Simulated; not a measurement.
# InPPd5: a trial structure relaxed, part 2 of 3

Aim: relax InPPd5 from this start, structure listed in a database for this formula (P4/mmm, No. 123), and see where it ends.

DFT PBEsol, scalar-relativistic, plane waves, PAW. The steps go on from the part before.

### Step 3. Coarse relaxation

Input file input.yaml:

```yaml
crystal:
  lattice:
    - [3.95300612, 0.0, 0.0]
    - [0.0, 3.95300612, 0.0]
    - [0.0, 0.0, 6.97024072]
  atoms:
    - { symbol: In, position: [0.5, 0.5, 0.0] }
    - { symbol: P, position: [0.0, 0.0, 0.5] }
    - { symbol: Pd, position: [0.0, 0.5, 0.29906566] }
    - { symbol: Pd, position: [0.0, 0.5, 0.70093434] }
    - { symbol: Pd, position: [0.5, 0.0, 0.29906566] }
    - { symbol: Pd, position: [0.5, 0.0, 0.70093434] }
    - { symbol: Pd, position: [0.0, 0.0, 0.0] }
basis:
  ecutwfc: 420
kpoints:
  mp_grid: { grid: [4, 4, 4] }
hamiltonian:
  xc: pbesol
scf:
  occupations: { method: gaussian, width: 0.1 }
  lower_state_search: "off"
output:
  forces: true
  stress: true
  eigenvalues: true
relax:
  adjacent_minimum: "off"
  f_tol: 0.04
  max_steps: 70
  cell: { stress_tol: 0.4 }
```

Started as:

```sh
$ dft run input.yaml --threads 1 --pin off --max-ram 2560MiB --backend cpu --events-out ev --progress --plain --runs-dir out
```

Output:

```text
Warning: RAYON_NUM_THREADS=1 ignored (pool sized by the plan → 1); use --threads N
Engine: dft, aarch64-unknown-linux-gnu
Pseudopotentials: kind: paw
Pseudopotential: In, paw, valence charge 13, recommended cutoff 420 eV (normal), In.paw
Pseudopotential: P, paw, valence charge 5, recommended cutoff 420 eV (normal), P.paw
Pseudopotential: Pd, paw, valence charge 18, recommended cutoff 420 eV (normal), Pd.paw
Functional definition: PBEsol
  exchange = pbesol_x
  correlation = pbesol_c
Crystal: 7 atoms, lattice volume = 108.919 Å³
Basis set: ecut = 420 eV, 2135 PW (Γ), exchange–correlation on 54×54×96 points (8 copies of the dense FFT grid, shifted against one another)
Bands: 65, of which v1, the nominal top of the filled ones, is band 54 counted from 1 (53 counted from 0)
Symmetry: 16 space group operations
Space group: P4/mmm (ITA 123), of the structure as read, at distance tolerance 4.8e-5 Å
k-points: 18 of 64
Non-local potential: In, projectors of the file, l = 0: 2, l = 1: 2, l = 2: 2, l = 3: 2
Non-local potential: P, projectors of the file, l = 0: 2, l = 1: 2, l = 2: 2
Non-local potential: Pd, projectors of the file, l = 0: 2, l = 1: 2, l = 2: 2, l = 3: 1
PAW form: soft (Blöchl's): semilocal exchange-correlation on the pseudo side does not see the compensation charge
PAW frozen core: In, regenerated for the run's functional, and the local potential with it (the file was generated under x = pbe(κ = 0.804, μ = 0.2195149727645171), c = pbe(β = 0.06672455060314922))
PAW frozen core: P, regenerated for the run's functional, and the local potential with it (the file was generated under x = pbe(κ = 0.804, μ = 0.2195149727645171), c = pbe(β = 0.06672455060314922))
PAW frozen core: Pd, regenerated for the run's functional, and the local potential with it (the file was generated under x = pbe(κ = 0.804, μ = 0.2195149727645171), c = pbe(β = 0.06672455060314922))
PAW one-centre angular grid: In, 590 points (default); XC on 64 Gauss nodes
PAW one-centre angular grid: P, 110 points (default); XC on 64 Gauss nodes
PAW one-centre angular grid: Pd, 590 points (default); XC on 64 Gauss nodes
Initial density: superposition of atomic densities (neutral atoms: chi_scale 0, normalization atom), corrected by the library's trained network
Initial wavefunctions: pseudopotential atomic-orbital guess
Functional: x = pbesol(κ = 0.804, μ = 0.12345679012345678), c = pbesol(β = 0.046)
SCF iter   1: F=—  HF=-40802.931342 eV  |F-HF|=—  |Δ(HF+E_count)|=         —  Δρ=1.18e-2  dr2=1.58e-1  ethr=1.77e-3  ⟨swp⟩=6.1  Hψ=4453  notcnv=0  defer=8
preconditioner: auto → Resta (q_TF=auto, 2.724 Å⁻¹)  ε∞=9.7  [insulator: Δε(μ)=0.269 eV  Ē_g=9.935 eV  σ=0.100 eV  W_gap=0.67  n_scr=38 (ndim 8)  ℏωp=29.3 eV  f_vac=0.007  D(μ)=1.21/eV (n_scr^D=2)  ε∞_Penn≈9.7]
SCF iter   2: F=—  HF=-40802.897935 eV  |F-HF|=—  |Δ(HF+E_count)|=   3.34e-2  Δρ=4.35e-3  dr2=2.35e-2  ethr=1.46e-4  ⟨swp⟩=2.3  Hψ=1839  notcnv=0  defer=14
SCF iter   3: F=—  HF=-40802.892196 eV  |F-HF|=—  |Δ(HF+E_count)|=   5.74e-3  Δρ=9.23e-4  dr2=1.09e-3  ethr=2.18e-5  ⟨swp⟩=2.0  Hψ=1473  notcnv=0  defer=14
SCF iter   4: F=—  HF=-40802.891940 eV  |F-HF|=—  |Δ(HF+E_count)|=   2.57e-4  Δρ=1.86e-4  dr2=5.95e-5  ethr=1.01e-6  ⟨swp⟩=2.0  Hψ=1578  notcnv=0  defer=14
SCF iter   5: F=—  HF=-40802.891942 eV  |F-HF|=—  |Δ(HF+E_count)|=   2.46e-6  Δρ=6.85e-5  dr2=6.67e-6  ethr=5.51e-8  ⟨swp⟩=2.0  Hψ=1571  notcnv=0  defer=14
SCF iter   6: F=—  HF=-40802.891942 eV  |F-HF|=—  |Δ(HF+E_count)|=   3.36e-8  Δρ=2.51e-5  dr2=8.71e-7  ethr=6.18e-9  ⟨swp⟩=2.1  Hψ=1737  notcnv=0  defer=14
SCF iter   7: F=-40802.891942 eV  HF=-40802.891942 eV  |F-HF|=2.65e-8  |Δ(HF+E_count)|=   4.48e-8  Δρ=6.25e-6  dr2=5.96e-8  ethr=9.26e-11  ⟨swp⟩=9.1  Hψ=5634  notcnv=0
SCF 1 converged in 7 iterations: F = -40802.891942 eV  dr2 = 5.96e-8
relax step   1: F+E_penalty+E_count = -40802.89194216 eV  Δ(F+E_penalty+E_count) = +0.000e0 eV  max|allowed force component| = 4.719e-2 eV/Å  Δτ_max = 0.0000 Å  P = -4.280 GPa  Ω = 108.919 Å³  (7 SCF iters, dr2 threshold 1.00e-7 eV, accepted)
Crystal: 7 atoms, lattice volume = 104.143 Å³
Basis set: ecut = 420 eV, 2087 PW (Γ), exchange–correlation on 54×54×96 points (8 copies of the dense FFT grid, shifted against one another)
Initial density: handed on by an earlier stage of this run
Initial wavefunctions: those handed on with the density
iter 1 solved again at ethr=6.74e-5 eV; its pass at ethr=3.10e-3 eV (dr2=7.28e-2 eV) is discarded
SCF iter   1: F=—  HF=-40802.912278 eV  |F-HF|=—  |Δ(HF+E_count)|=         —  Δρ=7.34e-3  dr2=7.29e-2  ethr=6.74e-5  ⟨swp⟩=1.7  Hψ=5759  notcnv=0
preconditioner: auto → Resta (q_TF=auto, 2.745 Å⁻¹)  ε∞=9.5  [insulator: Δε(μ)=0.115 eV  Ē_g=10.290 eV  σ=0.100 eV  W_gap=0.54  n_scr=36 (ndim 8)  ℏωp=30.0 eV  f_vac=0.005  D(μ)=0.90/eV (n_scr^D=2)  ε∞_Penn≈9.5]
SCF iter   2: F=—  HF=-40802.898883 eV  |F-HF|=—  |Δ(HF+E_count)|=   1.34e-2  Δρ=3.75e-3  dr2=1.87e-2  ethr=6.74e-5  ⟨swp⟩=1.1  Hψ=1171  notcnv=0
SCF iter   3: F=—  HF=-40802.893977 eV  |F-HF|=—  |Δ(HF+E_count)|=   4.91e-3  Δρ=6.53e-4  dr2=8.23e-4  ethr=1.73e-5  ⟨swp⟩=2.0  Hψ=1550  notcnv=0
SCF iter   4: F=—  HF=-40802.893771 eV  |F-HF|=—  |Δ(HF+E_count)|=   2.06e-4  Δρ=1.49e-4  dr2=2.48e-5  ethr=7.62e-7  ⟨swp⟩=2.0  Hψ=1636  notcnv=0
SCF iter   5: F=—  HF=-40802.893798 eV  |F-HF|=—  |Δ(HF+E_count)|=   2.70e-5  Δρ=3.30e-5  dr2=8.30e-7  ethr=2.29e-8  ⟨swp⟩=2.1  Hψ=1657  notcnv=0
SCF iter   6: F=-40802.893798 eV  HF=-40802.893798 eV  |F-HF|=5.45e-8  |Δ(HF+E_count)|=   1.62e-7  Δρ=8.93e-6  dr2=7.56e-8  ethr=6.48e-10  ⟨swp⟩=7.0  Hψ=4646  notcnv=0
SCF 2 converged in 6 iterations: F = -40802.893798 eV  dr2 = 7.56e-8
relax step   2: F+E_penalty+E_count = -40802.89379783 eV  Δ(F+E_penalty+E_count) = -1.856e-3 eV  max|allowed force component| = 2.741e-1 eV/Å  Δτ_max = 0.0226 Å  P = +3.737 GPa  Ω = 104.143 Å³  energy of the carried Pulay correction = +1.673e-3 eV  (6 SCF iters, dr2 threshold 7.00e-7 eV, accepted)
Crystal: 7 atoms, lattice volume = 106.454 Å³
Basis set: ecut = 420 eV, 2111 PW (Γ), exchange–correlation on 54×54×96 points (8 copies of the dense FFT grid, shifted against one another)
iter 1 solved again at ethr=1.94e-5 eV; its pass at ethr=3.10e-3 eV (dr2=2.09e-2 eV) is discarded
SCF iter   1: F=—  HF=-40802.934361 eV  |F-HF|=—  |Δ(HF+E_count)|=         —  Δρ=4.33e-3  dr2=2.10e-2  ethr=1.94e-5  ⟨swp⟩=1.9  Hψ=5611  notcnv=0
preconditioner: auto → Resta (q_TF=auto, 2.735 Å⁻¹)  ε∞=9.6  [insulator: Δε(μ)=0.320 eV  Ē_g=10.148 eV  σ=0.100 eV  W_gap=0.65  n_scr=38 (ndim 8)  ℏωp=29.7 eV  f_vac=0.005  D(μ)=1.13/eV (n_scr^D=2)  ε∞_Penn≈9.6]
SCF iter   2: F=—  HF=-40802.930424 eV  |F-HF|=—  |Δ(HF+E_count)|=   3.94e-3  Δρ=2.33e-3  dr2=5.77e-3  ethr=1.94e-5  ⟨swp⟩=1.1  Hψ=1171  notcnv=0
SCF iter   3: F=—  HF=-40802.928874 eV  |F-HF|=—  |Δ(HF+E_count)|=   1.55e-3  Δρ=3.33e-4  dr2=2.40e-4  ethr=5.34e-6  ⟨swp⟩=2.0  Hψ=1607  notcnv=0
SCF iter   4: F=—  HF=-40802.928826 eV  |F-HF|=—  |Δ(HF+E_count)|=   4.72e-5  Δρ=9.39e-5  dr2=1.25e-5  ethr=2.23e-7  ⟨swp⟩=2.0  Hψ=1578  notcnv=0
iter 5 did not close the SCF: its close was put off for the readings that it lacked (scf_convergence_deferred on its scf_iter line)
SCF iter   5: F=-40802.928823 eV  HF=-40802.928823 eV  |F-HF|=3.20e-7  |Δ(HF+E_count)|=   2.98e-6  Δρ=2.49e-5  dr2=5.80e-7  ethr=1.16e-8  ⟨swp⟩=2.0  Hψ=1686  notcnv=0
SCF iter   6: F=-40802.928823 eV  HF=-40802.928823 eV  |F-HF|=3.37e-8  |Δ(HF+E_count)|=   1.46e-7  Δρ=6.89e-6  dr2=4.79e-8  ethr=5.37e-10  ⟨swp⟩=4.7  Hψ=4705  notcnv=0
SCF 3 converged in 6 iterations: F = -40802.928823 eV  dr2 = 4.79e-8
relax step   3: F+E_penalty+E_count = -40802.92882322 eV  Δ(F+E_penalty+E_count) = -3.503e-2 eV  max|allowed force component| = 4.269e-2 eV/Å  Δτ_max = 0.0201 Å  P = -0.365 GPa  Ω = 106.454 Å³  energy of the carried Pulay correction = +8.543e-4 eV  (6 SCF iters, dr2 threshold 7.00e-7 eV, accepted)
Crystal: 7 atoms, lattice volume = 106.319 Å³
iter 1 solved again at ethr=1.87e-7 eV; its pass at ethr=3.10e-3 eV (dr2=2.02e-4 eV) is discarded
SCF iter   1: F=—  HF=-40802.929408 eV  |F-HF|=—  |Δ(HF+E_count)|=         —  Δρ=4.02e-4  dr2=2.04e-4  ethr=1.87e-7  ⟨swp⟩=2.1  Hψ=4493  notcnv=0
preconditioner: auto → Resta (q_TF=auto, 2.735 Å⁻¹)  ε∞=9.6  [insulator: Δε(μ)=0.312 eV  Ē_g=10.155 eV  σ=0.100 eV  W_gap=0.64  n_scr=38 (ndim 8)  ℏωp=29.7 eV  f_vac=0.005  D(μ)=1.16/eV (n_scr^D=2)  ε∞_Penn≈9.6]
SCF iter   2: F=—  HF=-40802.929380 eV  |F-HF|=—  |Δ(HF+E_count)|=   2.77e-5  Δρ=2.07e-4  dr2=4.27e-5  ethr=1.87e-7  ⟨swp⟩=1.2  Hψ=1174  notcnv=0
SCF iter   3: F=—  HF=-40802.929369 eV  |F-HF|=—  |Δ(HF+E_count)|=   1.13e-5  Δρ=3.66e-5  dr2=1.48e-6  ethr=3.95e-8  ⟨swp⟩=2.0  Hψ=1649  notcnv=0
iter 4 did not close the SCF: its close was put off for the readings that it lacked (scf_convergence_deferred on its scf_iter line)
SCF iter   4: F=-40802.929369 eV  HF=-40802.929369 eV  |F-HF|=5.97e-8  |Δ(HF+E_count)|=   3.28e-7  Δρ=8.58e-6  dr2=9.72e-8  ethr=1.37e-9  ⟨swp⟩=2.0  Hψ=1642  notcnv=0
iter 5 did not close the SCF: its close was put off for the readings that it lacked (scf_convergence_deferred on its scf_iter line)
SCF iter   5: F=-40802.929369 eV  HF=-40802.929369 eV  |F-HF|=2.54e-9  |Δ(HF+E_count)|=   1.58e-8  Δρ=2.05e-6  dr2=6.22e-9  ethr=9.00e-11  ⟨swp⟩=2.1  Hψ=1631  notcnv=0
SCF iter   6: F=-40802.929369 eV  HF=-40802.929369 eV  |F-HF|=1.96e-10  |Δ(HF+E_count)|=  2.98e-10  Δρ=6.06e-7  dr2=5.12e-10  ethr=5.76e-12  ⟨swp⟩=2.8  Hψ=3582  notcnv=0
SCF 4 converged in 6 iterations: F = -40802.929369 eV  dr2 = 5.12e-10
relax step   4: F+E_penalty+E_count = -40802.92936878 eV  Δ(F+E_penalty+E_count) = -5.456e-4 eV  max|allowed force component| = 1.808e-2 eV/Å  Δτ_max = 0.0021 Å  P = -0.110 GPa  Ω = 106.319 Å³  energy of the carried Pulay correction = +9.018e-4 eV  (6 SCF iters, dr2 threshold 4.37e-7 eV, accepted)
Initial wavefunctions: pseudopotential atomic-orbital guess (no wavefunctions were taken with the density)
iter 1 solved again at ethr=1.02e-7 eV; its pass at ethr=3.10e-3 eV (dr2=1.10e-4 eV) is discarded
SCF iter   1: F=—  HF=-40802.928362 eV  |F-HF|=—  |Δ(HF+E_count)|=         —  Δρ=4.92e-5  dr2=4.55e-7  ethr=1.02e-7  ⟨swp⟩=3.3  Hψ=7430  notcnv=0
SCF iter   2: F=—  HF=-40802.928379 eV  |F-HF|=—  |Δ(HF+E_count)|=   1.71e-5  Δρ=2.43e-5  dr2=1.03e-7  ethr=4.22e-10  ⟨swp⟩=2.0  Hψ=2003  notcnv=0
SCF iter   3: F=—  HF=-40802.928379 eV  |F-HF|=—  |Δ(HF+E_count)|=   3.85e-8  Δρ=4.50e-6  dr2=5.35e-9  ethr=9.57e-11  ⟨swp⟩=2.9  Hψ=2230  notcnv=0
iter 4 did not close the SCF: its close was put off for the readings that it lacked (scf_convergence_deferred on its scf_iter line)
SCF iter   4: F=-40802.928379 eV  HF=-40802.928379 eV  |F-HF|=5.82e-11  |Δ(HF+E_count)|=   1.55e-9  Δρ=4.24e-7  dr2=1.33e-10  ethr=4.95e-12  ⟨swp⟩=2.1  Hψ=1651  notcnv=0
iter 5 did not close the SCF: its close was put off for the readings that it lacked (scf_convergence_deferred on its scf_iter line)
SCF iter   5: F=-40802.928379 eV  HF=-40802.928379 eV  |F-HF|=2.18e-11  |Δ(HF+E_count)|=    0.00e0  Δρ=1.08e-7  dr2=1.84e-11  ethr=1.00e-12  ⟨swp⟩=1.1  Hψ=1171  notcnv=0
iter 6 did not close the SCF: its close was put off for the readings that it lacked (scf_convergence_deferred on its scf_iter line)
SCF iter   6: F=-40802.928379 eV  HF=-40802.928379 eV  |F-HF|=7.28e-12  |Δ(HF+E_count)|=  7.28e-12  Δρ=3.79e-8  dr2=2.48e-12  ethr=1.00e-12  ⟨swp⟩=1.1  Hψ=1171  notcnv=0
iter 7 did not close the SCF: its close was put off for the readings that it lacked (scf_convergence_deferred on its scf_iter line)
SCF iter   7: F=-40802.928379 eV  HF=-40802.928379 eV  |F-HF|=0.00e0  |Δ(HF+E_count)|=  7.28e-12  Δρ=1.24e-8  dr2=2.10e-13  ethr=1.00e-12  ⟨swp⟩=1.0  Hψ=1170  notcnv=0
SCF iter   8: F=-40802.928379 eV  HF=-40802.928379 eV  |F-HF|=7.28e-12  |Δ(HF+E_count)|=  7.28e-12  Δρ=4.67e-9  dr2=2.16e-14  ethr=1.00e-12  ⟨swp⟩=3.7  Hψ=3198  notcnv=0
SCF 5 converged in 8 iterations: F = -40802.928379 eV  dr2 = 2.16e-14
relax step   5: F+E_penalty+E_count = -40802.92837897 eV  Δ(F+E_penalty+E_count) = +9.898e-4 eV  max|allowed force component| = 1.812e-2 eV/Å  Δτ_max = 0.0000 Å  P = -0.101 GPa  Ω = 106.319 Å³  stress off target by 1.22e-1 GPa  SCF on the basis re-selected at this cell (its energy is not comparable with the rows above)  (8 SCF iters)
basis re-selected at this cell: Δ(F+E_penalty+E_count) = +9.898e-4 eV, ΔP = +0.009 GPa vs the last step (what re-selecting the basis moved, of the pressure what is left beyond the Pulay correction that the steps carried, after the strain that the cell walked since its last selection, with what the two solves' SCF thresholds leave and, on support functions, any second-order correction that the steps lacked; it is no measure of the basis error at this ecutwfc). This SCF's stress stands 1.22e-1 GPa from its target on what of the cell is left free (relax.cell.stress_tol is 4.00e-1 GPa) and its largest allowed force component is 1.81e-2 eV/Å (relax.f_tol is 4.00e-2 eV/Å): within both
SCF converged after 8 iterations
Free energy (F): -40802.928379 eV
Harris-Foulkes:  -40802.928379 eV  (|F-HF|=7.28e-12)
Internal energy: -40802.922587 eV  (E = F + TS)
E sigma→0 (E₀):  -40802.925483 eV
Entropy (-TS):   -0.005792 eV (-0.827 meV/atom)
Fermi energy:    18.095356 eV
--- Per-component energies (eV) ---
  E_band       = -755.768819
  E_kinetic    = 2893.436580
  E_local      = -10855.377107  (includes V_loc(G=0)·N_el)
  E_nonlocal   = 1497.954135
  E_hartree    = 4447.547431
  E_xc         = -1118.034566
  E_vxc        = -1223.484742  (∫ρ·V_xc dr)
  E_paw        = -23065.531511  (= ΣΔE_a)
  E_vpaw       = -1963.393600  (= ΣTr[D̂ρ^β])
  E_aug_tail   = 0.001050  (compensation charges beyond the density's cutoff)
  E_ewald      = -14604.713218
  E_core_change = 1.794619  (= ΣΔE_core)
  E_smearing   = -0.005792  (= −TS)
  E_closure    = -0.000000  (closes the sum)
  Σ components = -40802.928379   (vs F -40802.928379, Δ=0.00e0)
--- Forces (eV/Å), atoms counted from 1 ---
  atom   1  In     0.00000000     0.00000000     0.00000000
  atom   2  P      0.00000000    -0.00000000     0.00000000
  atom   3  Pd     0.00000000     0.00000000     0.01812305
  atom   4  Pd     0.00000000     0.00000000    -0.01812305
  atom   5  Pd     0.00000000     0.00000000     0.01812305
  atom   6  Pd     0.00000000     0.00000000    -0.01812305
  atom   7  Pd    -0.00000000    -0.00000000     0.00000000
  max |Σ_I F_I| component: 1.80e-28 eV/Å
--- Stress (GPa, compression-positive) ---
       -0.121913       0.000000       0.000000
        0.000000      -0.121913       0.000000
        0.000000       0.000000      -0.057834
  P = ⅓ Tr σ = -0.1006 GPa (-1.006 kbar)
--- Band table (eV; the first three rows and the last of 18) ---
  k-point 0: bands = ["-66.5217", "-66.5131", "-66.4875", "-66.4793", "-66.0704", "-32.4350", "-32.4350", "-32.4197", "-32.4197", "-32.3479", "-32.3033", "-32.2525", "-32.2031", "-32.1169", "-32.1169", "-32.1082", "-32.1082", "-31.8695", "-31.8695", "-31.7705", "3.8100", "3.8391", "3.8620", "3.8940", "3.8940", "5.5002", "9.8128", "10.5742", "12.0009", "12.0009", "13.0339", "13.0521", "13.0713", "13.4101", "13.4912", "13.7650", "13.9458", "13.9458", "15.2509", "15.2509", "15.8060", "15.8294", "15.8605", "15.9231", "16.1549", "16.1549", "16.5851", "16.6317", "16.7040", "16.7040", "16.8247", "17.6487", "17.6889", "17.8035", "17.8035", "20.5933", "21.2977", "22.7598", "22.7598", "23.6171", "23.8911", "23.8911", "24.4544", "26.2369", "27.2602"]
  k-point 1: bands = ["-66.5216", "-66.5133", "-66.4875", "-66.4793", "-66.0704", "-32.4335", "-32.4335", "-32.4213", "-32.4213", "-32.3521", "-32.3030", "-32.2472", "-32.2035", "-32.1169", "-32.1169", "-32.1082", "-32.1082", "-31.8694", "-31.8694", "-31.7716", "3.8107", "3.8391", "3.8623", "3.8937", "3.8937", "5.5324", "9.5867", "10.6965", "11.9863", "11.9863", "12.8107", "13.0709", "13.1726", "13.3843", "13.7174", "13.9536", "14.1166", "14.1166", "15.2766", "15.3499", "15.3499", "15.7450", "15.7593", "15.7593", "15.8159", "16.2955", "16.3161", "16.3161", "16.5708", "16.6583", "17.1838", "17.6490", "17.6886", "18.6844", "18.6844", "19.8466", "21.7457", "21.7457", "21.7579", "23.6302", "24.3435", "24.8497", "24.8497", "26.2148", "26.7269"]
  k-point 2: bands = ["-66.5214", "-66.5134", "-66.4875", "-66.4793", "-66.0704", "-32.4314", "-32.4314", "-32.4234", "-32.4234", "-32.3560", "-32.3027", "-32.2422", "-32.2038", "-32.1169", "-32.1169", "-32.1083", "-32.1083", "-31.8694", "-31.8694", "-31.7727", "3.8114", "3.8391", "3.8627", "3.8934", "3.8934", "5.5660", "9.3991", "10.8005", "11.9723", "11.9723", "12.6275", "13.0933", "13.2640", "13.3551", "13.8488", "14.3881", "14.3881", "14.4139", "14.5856", "15.2227", "15.2227", "15.5383", "15.5383", "15.8258", "16.0969", "16.0969", "16.1587", "16.2083", "16.5682", "16.6621", "17.4201", "17.6493", "17.6883", "19.2907", "19.7614", "19.7614", "20.6203", "20.6203", "22.0454", "23.6433", "24.1808", "25.8139", "25.8139", "26.1973", "26.4819"]
  k-point 17: bands = ["-66.5043", "-66.5043", "-66.4961", "-66.4961", "-66.0706", "-32.5296", "-32.5069", "-32.3243", "-32.3243", "-32.2866", "-32.2769", "-32.2621", "-32.2517", "-32.2321", "-32.2321", "-32.0384", "-32.0305", "-31.8663", "-31.8663", "-31.7725", "3.7933", "3.8628", "3.8628", "3.9363", "4.0048", "6.3689", "11.3182", "11.5914", "11.5914", "13.1112", "13.1516", "13.4502", "13.4502", "13.9262", "13.9345", "13.9345", "14.7162", "14.7162", "14.7666", "15.2600", "15.2623", "15.2623", "15.2671", "15.3459", "15.3459", "15.4512", "15.4512", "15.9888", "16.0442", "16.5968", "16.6262", "16.7806", "16.8689", "18.3824", "18.4218", "18.4218", "18.6173", "18.6173", "22.6596", "23.7100", "23.9616", "24.5718", "24.5718", "25.1345", "25.1345"]
--- Relaxed structure (4 steps of the walk, 4 accepted, 1 SCFs on fresh bases) ---
  F+E_penalty+E_count = -40802.92837897 eV   max|allowed force component| = 1.812e-2 eV/Å   (the final SCF, on the basis selected at the relaxed cell)
  cell:  # Å, volume = 106.3187 Å³
    - [3.919853124819018, 1.992708325363646e-34, 0.0]
    - [1.992708325363646e-34, 3.919853124819018, 0.0]
    - [0.0, 0.0, 6.919425705645752]
  atoms:
    - { symbol: In, position: [0.49999999999999994, 0.49999999999999994, 7.110734030008023e-20] }
    - { symbol: P, position: [7.802915257206031e-36, -9.24387173327544e-36, 0.49999999999999994] }
    - { symbol: Pd, position: [-9.706065319939211e-36, 0.49999999999999994, 0.2990025533410476] }
    - { symbol: Pd, position: [-8.18354526975267e-36, 0.49999999999999994, 0.7009974466589523] }
    - { symbol: Pd, position: [0.49999999999999994, -6.796964509761349e-37, 0.2990025533410476] }
    - { symbol: Pd, position: [0.49999999999999994, 2.3653436493969466e-36, 0.7009974466589523] }
    - { symbol: Pd, position: [1.6747720552051975e-35, 1.4735819057162614e-35, 7.110734030008023e-20] }
```

Run time: 44 s. Hardware: 1 thread of Arm Neoverse V1, shared host; peak memory 0.43 GiB.

Step by step:

```csv
step,energy from step 1 (eV/cell),largest force component (eV/Å),pressure (GPa),volume (Å³)
1,0.0000,0.0472,-4.28,108.92
2,-0.0019,0.2741,3.74,104.14
3,-0.0369,0.0427,-0.36,106.45
4,-0.0374,0.0181,-0.11,106.32
5,-0.0364,0.0181,-0.10,106.32
```

Step 1 is the start. Step 5 repeats the geometry before it on a plane-wave basis chosen anew for that cell, so its energy need not be comparable with the rows above.

|  | before | after | change |
| --- | --- | --- | --- |
| a (Å) | 3.953 | 3.920 | -0.8 % |
| b (Å) | 3.953 | 3.920 | -0.8 % |
| c (Å) | 6.970 | 6.919 | -0.7 % |
| volume (Å³/atom) | 15.56 | 15.19 | -2.4 % |
| shortest distance (Å) | 2.422 | 2.403 | -0.8 % |
| space group (0.01 Å) | P4/mmm | P4/mmm | same |

The run keeps the 16 symmetry operations of the start, so it could not have lowered the symmetry.

(Continued in part 3 of 3.)
